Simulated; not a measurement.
# Ga4SeS: what a guessed cell relaxes into, part 3 of 3

The task: take a trial cell of Ga4SeS to zero force and stress.

DFT PBE, scalar-relativistic, plane waves, PAW.

### Step 4. Changed: ecutwfc 25.7 Ry, ecutrho_ratio 12

Contents of input.yaml:

```yaml
crystal:
  lattice:
    - [0.0, 3.9545653928, 3.9545653928]
    - [3.9545653928, 0.0, 3.9545653928]
    - [3.9545653928, 3.9545653928, 0.0]
  atoms:
    - { symbol: Ga, position: [0.8746218816, 0.3751260395, 0.3751260395] }
    - { symbol: Ga, position: [0.3751260395, 0.3751260395, 0.3751260395] }
    - { symbol: Ga, position: [0.3751260395, 0.8746218816, 0.3751260395] }
    - { symbol: Ga, position: [0.3751260395, 0.3751260395, 0.8746218816] }
    - { symbol: Se, position: [0.0, 0.0, 0.0] }
    - { symbol: S, position: [0.75, 0.75, 0.75] }
basis:
  ecutwfc: "25.7 Ry"
  ecutrho_ratio: 12
kpoints:
  mp_grid: { grid: [8, 8, 8] }
hamiltonian:
  xc: pbe
scf:
  occupations: { method: gaussian, width: 0.1 }
output:
  forces: true
  eigenvalues: true
  stress: true
```

Launch:

```console
$ dft run input.yaml --threads 1 --pin off --max-ram 2560MiB --backend cpu --events-out ev --progress --plain --runs-dir out
```

Output, cut to the lines that bear on the results:

```text
Warning: basis.ecutwfc = 349.6663132609458 eV is below the records' recommended 420 eV, and the density's cutoff is lower with it unless basis.ecutrho_ratio is high enough to keep the records' density cutoff: compare with a run at a higher cutoff
Warning: RAYON_NUM_THREADS=1 ignored (pool sized by the plan → 1); use --threads N
[...]
Pseudopotentials: kind: paw
Pseudopotential: Ga, paw, valence charge 13, recommended cutoff 420 eV (normal), Ga.paw
Pseudopotential: Se, paw, valence charge 16, recommended cutoff 420 eV (normal), Se.paw
[...]
--- Forces (eV/Å), atoms counted from 1 ---
  atom   1  Ga    -0.00010793     0.00010793     0.00010793
  atom   2  Ga    -0.00010793    -0.00010793    -0.00010793
  atom   3  Ga     0.00010793    -0.00010793     0.00010793
  atom   4  Ga     0.00010793     0.00010793    -0.00010793
  atom   5  Se    -0.00000000     0.00000000    -0.00000000
  atom   6  S      0.00000000    -0.00000000    -0.00000000
[...]
--- Stress (GPa, compression-positive) ---
        0.013914       0.000000      -0.000000
        0.000000       0.013914       0.000000
       -0.000000       0.000000       0.013914
  P = ⅓ Tr σ = 0.0139 GPa (0.139 kbar)
--- Band table (eV; the first three rows and the last of 29) ---
[...]
```

Run time: 3.5 s. Hardware: 1 thread of AMD EPYC 9R45 (Zen 5), shared host; peak memory 0.61 GiB.

| run | ending | energy change | pressure (GPa) | gap (eV) | force (eV/Å) | cycles | time |
| --- | --- | --- | --- | --- | --- | --- | --- |
| step 3 | converged | 0 | 0.0 | 0.00 | 0.00 | - | 26 s |
| variant | converged | +3.4 meV/atom | 0.0 | 0.00 | 0.00 | 7 | 3.5 s |

Changing the cutoff and numerical grids moves the energy by +3.4 meV/atom. The log warns that the cutoff is under what these potentials recommend, so the shift holds truncation error. The variant is not converged in its settings.

### Step 5. Summary of results

The summary covers parts 1 to 3. Changes of volume or cell count from the first structure of part 1.

| quantity | value |
| --- | --- |
| symmetry at the end (tolerance 0.05 Å) | space group F-43m (No. 216) |
| conventional cell | a = 7.909 Å, b = 7.909 Å, c = 7.909 Å, α = 90.00°, β = 90.00°, γ = 90.00° |
| volume | 20.61 Å³/atom |
| energy over the elements | +0.18 eV/atom |
| gap on the mesh | none (metal) |

**Reading.** The space group F-43m (No. 216) is kept, and the volume per atom shrinks by 5.8 % from the first guess. The formation energy is positive, so the separate elements lie lower. No finished test with a distortion of lower symmetry is shown, so the end may be a saddle point. Spin polarisation is off in the runs that give these values; a magnetic solution could lie lower.
